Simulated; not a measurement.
# AlH₅O₃Se: reading failed and doubtful runs

Aim: try 3 inputs for AlH₅O₃Se as typed, read how each ends, and find what has to change.

Computed with an electronic-structure code, Gaussian basis. Level: the settings change from run to run.

### 1 The geometry

The geometry comes from an earlier relaxation with PBE0-D4 in a triple-zeta def2 set; it is a stationary point, not always the lowest conformer.

SMILES `[OH][Al-]([OH])([OH])[SeH2+]`, 10 atoms, charge 0, spin multiplicity 1.

Atoms are counted from 1 here; the program's logs count them from 0.

Bond lengths: O1–Al2 1.710 Å, O1–H6 0.955 Å, Al2–O3 1.709 Å, Al2–O4 1.710 Å, Al2–Se5 2.674 Å, O3–H7 0.955 Å, O4–H8 0.955 Å, Se5–H9 1.468 Å, Se5–H10 1.469 Å. Angles: Al2–O1–H6 120.4°, O1–Al2–O3 118.0°, O1–Al2–O4 117.9°, O1–Al2–Se5 100.0°, O3–Al2–O4 119.4°, O3–Al2–Se5 95.6°, O4–Al2–Se5 96.2°, Al2–O3–H7 120.7°, Al2–O4–H8 120.9°, Al2–Se5–H9 95.4°, Al2–Se5–H10 95.4°, H9–Se5–H10 91.5°.

### 2 Attempt 1

Contents of in.yaml:

```yaml
crystal:
  periodic: [false, false, false]
  atoms:
    - {symbol: O, position_ang: [-0.977354, 0.117879, -1.430613]}
    - {symbol: Al, position_ang: [-0.101313, -0.611181, -0.156367]}
    - {symbol: O, position_ang: [1.422772, -1.295616, -0.517483]}
    - {symbol: O, position_ang: [-0.981426, -1.188176, 1.190985]}
    - {symbol: Se, position_ang: [0.870351, 1.570702, 1.046965]}
    - {symbol: H, position_ang: [-1.932737, 0.125515, -1.418153]}
    - {symbol: H, position_ang: [1.709971, -1.395927, -1.423132]}
    - {symbol: H, position_ang: [-0.651223, -1.913719, 1.717644]}
    - {symbol: H, position_ang: [-0.428729, 2.239960, 1.189506]}
    - {symbol: H, position_ang: [1.152788, 2.299364, -0.196352]}
basis:
  gaussian: {orbitals: def2-TZVPD}
hamiltonian: {xc: {name: CCSD(T)}}
output: {forces: true}
```

Command:

```bash
dft run in.yaml --threads 4 --pin off --events-out ev --progress --plain --max-ram 10444MiB
```

Log:

```text
Error: YAML parse error: error: line 16 column 19: hamiltonian.xc: no functional is named "CCSD(T)"; the names, which are not case-sensitive, are SVWN5, SPW92, PBE, PBE0, PBEsol, revPBE, revPBE0, RPBE, rPW86-PBE, HSE06, wPBEh, LC-wPBE, HISS, HF, BLYP, B3LYP, B3LYP5, BHLYP, CAM-B3LYP, r2SCAN, r2SCANh, r2SCAN0, r2SCAN50, B97, wB97, wB97X, wB97X-V, B97M-V, wB97M-V, B2PLYP, B2GP-PLYP, PBE0-DH, PBE-QIDH
  --> <input>:16:19
   |
14 | basis:
15 |   gaussian: {orbitals: def2-TZVPD}
16 | hamiltonian: {xc: {name: CCSD(T)}}
   |                   ^ hamiltonian.xc: no functional is named "CCSD(T)"; the names, which are not case-sensitive, are SVWN5, SPW92, PBE, PBE0, PBEsol, revPBE, revPBE0, RPBE, rPW86-PBE, HSE06, wPBEh, LC-wPBE, HISS, HF, BLYP, B3LYP, B3LYP5, BHLYP, CAM-B3LYP, r2SCAN, r2SCANh, r2SCAN0, r2SCAN50, B97, wB97, wB97X, wB97X-V, B97M-V, wB97M-V, B2PLYP, B2GP-PLYP, PBE0-DH, PBE-QIDH
17 | output: {forces: true}
   |
```

Wall time 0.05 s (4 threads of Arm Neoverse V2, shared host).

What is wrong: The program refused the input. The method's name isn't one that the program takes here. Fix: set xc to hf, put the coupled-cluster method under correlation, and drop any dispersion key.

### 3 Attempt 2

Contents of in.yaml:

```yaml
crystal:
  periodic: [false, false, false]
  atoms:
    - {symbol: O, position_ang: [-0.977354, 0.117879, -1.430613]}
    - {symbol: Al, position_ang: [-0.101313, -0.611181, -0.156367]}
    - {symbol: O, position_ang: [1.422772, -1.295616, -0.517483]}
    - {symbol: O, position_ang: [-0.981426, -1.188176, 1.190985]}
    - {symbol: Se, position_ang: [0.870351, 1.570702, 1.046965]}
    - {symbol: H, position_ang: [-1.932737, 0.125515, -1.418153]}
    - {symbol: H, position_ang: [1.709971, -1.395927, -1.423132]}
    - {symbol: H, position_ang: [-0.651223, -1.913719, 1.717644]}
    - {symbol: H, position_ang: [-0.428729, 2.239960, 1.189506]}
    - {symbol: H, position_ang: [1.152788, 2.299364, -0.196352]}
basis:
  gaussian: {orbitals: def2-mTZVPP}
hamiltonian: {xc: {name: wB97M-V}}
scf: {max_iter: 3}
output: {forces: true}
```

The command is unchanged.

Log:

```text
Error: invalid value for `basis.gaussian`: such a run doesn't read scf.max_iter; remove what it names
```

It took 0.05 s on 4 threads of Arm Neoverse V2, shared host.

What is wrong: Refused before any calculation. The input holds a key that doesn't belong there. To mend it, remove the key, or spell it as the input reference has it.

### 4 Attempt 3

Contents of in.yaml:

```yaml
crystal:
  periodic: [false, false, false]
  atoms:
    - {symbol: O, position_ang: [-0.977354, 0.117879, -1.430613]}
    - {symbol: Al, position_ang: [-0.101313, -0.611181, -0.156367]}
    - {symbol: O, position_ang: [1.422772, -1.295616, -0.517483]}
    - {symbol: O, position_ang: [-0.981426, -1.188176, 1.190985]}
    - {symbol: Se, position_ang: [0.870351, 1.570702, 1.046965]}
    - {symbol: H, position_ang: [-1.932737, 0.125515, -1.418153]}
    - {symbol: H, position_ang: [1.709971, -1.395927, -1.423132]}
    - {symbol: H, position_ang: [-0.651223, -1.913719, 1.717644]}
    - {symbol: H, position_ang: [-0.428729, 2.239960, 1.189506]}
    - {symbol: H, position_ang: [1.152788, 2.299364, -0.196352]}
basis:
  gaussian: {orbitals: ANO-RCC-VTZP}
hamiltonian: {xc: {name: HF}}
correlation: {active_space: {window: {electrons: 6, orbitals: 2}}}
accuracy: high
```

Same command.

Log:

```text
Functional definition: HF
  name "HF"
  cite "Fock, Z. Phys. 61, 126 (1930) doi:10.1007/BF01340294"
  parent pbe
  exchange = exact_x
  correlation = 0
4540 factors; integrals over basis functions are off by at most 4.5e-9 eV
mean field evaluation 1: about -78862.0084 eV, gradient 6.6e1 eV
mean field evaluation 2: about -78862.1551 eV, gradient 6.6e1 eV
mean field evaluation 4: about -78870.1250 eV, gradient 3.5e0 eV
mean field evaluation 8: about -78870.2079 eV, gradient 2.3e-1 eV
mean field evaluation 16: about -78870.2083 eV, gradient 2.3e-8 eV
mean field -78870.20829004 eV, -2898.4266945116 hartree, gradient 2.4e-8 eV, S^2 0.000000; 0 other end points of the search recorded, 0 dependent functions left out
reference -78870.20829004 eV, -2898.4266945116 hartree; 38, 38 occupied and 199, 199 virtual orbitals, 4540 factors
Error: 6 electrons in 2 orbitals form no window around the highest filled level of the reference
```

Run time: 60 s. Hardware: 4 threads of Arm Neoverse V2, shared host; peak memory 2 GiB.

What is wrong: The run stopped with an error. The active space doesn't fit the electrons. To mend it, choose a window whose electrons and orbitals fit the reference.

### 5 How the tries ended

```
attempt                level                ended                                                    cause    time
      1   CCSD(T)/def2-TZVPD              refused  the method's name isn't one that the program takes here  0.05 s
      2  wB97M-V/def2-mTZVPP              refused          the input holds a key that doesn't belong there  0.05 s
      3      HF/ANO-RCC-VTZP  stopped by an error               the active space doesn't fit the electrons    60 s
```

2 refused, 1 stopped by an error. A refusal costs next to no computing time.
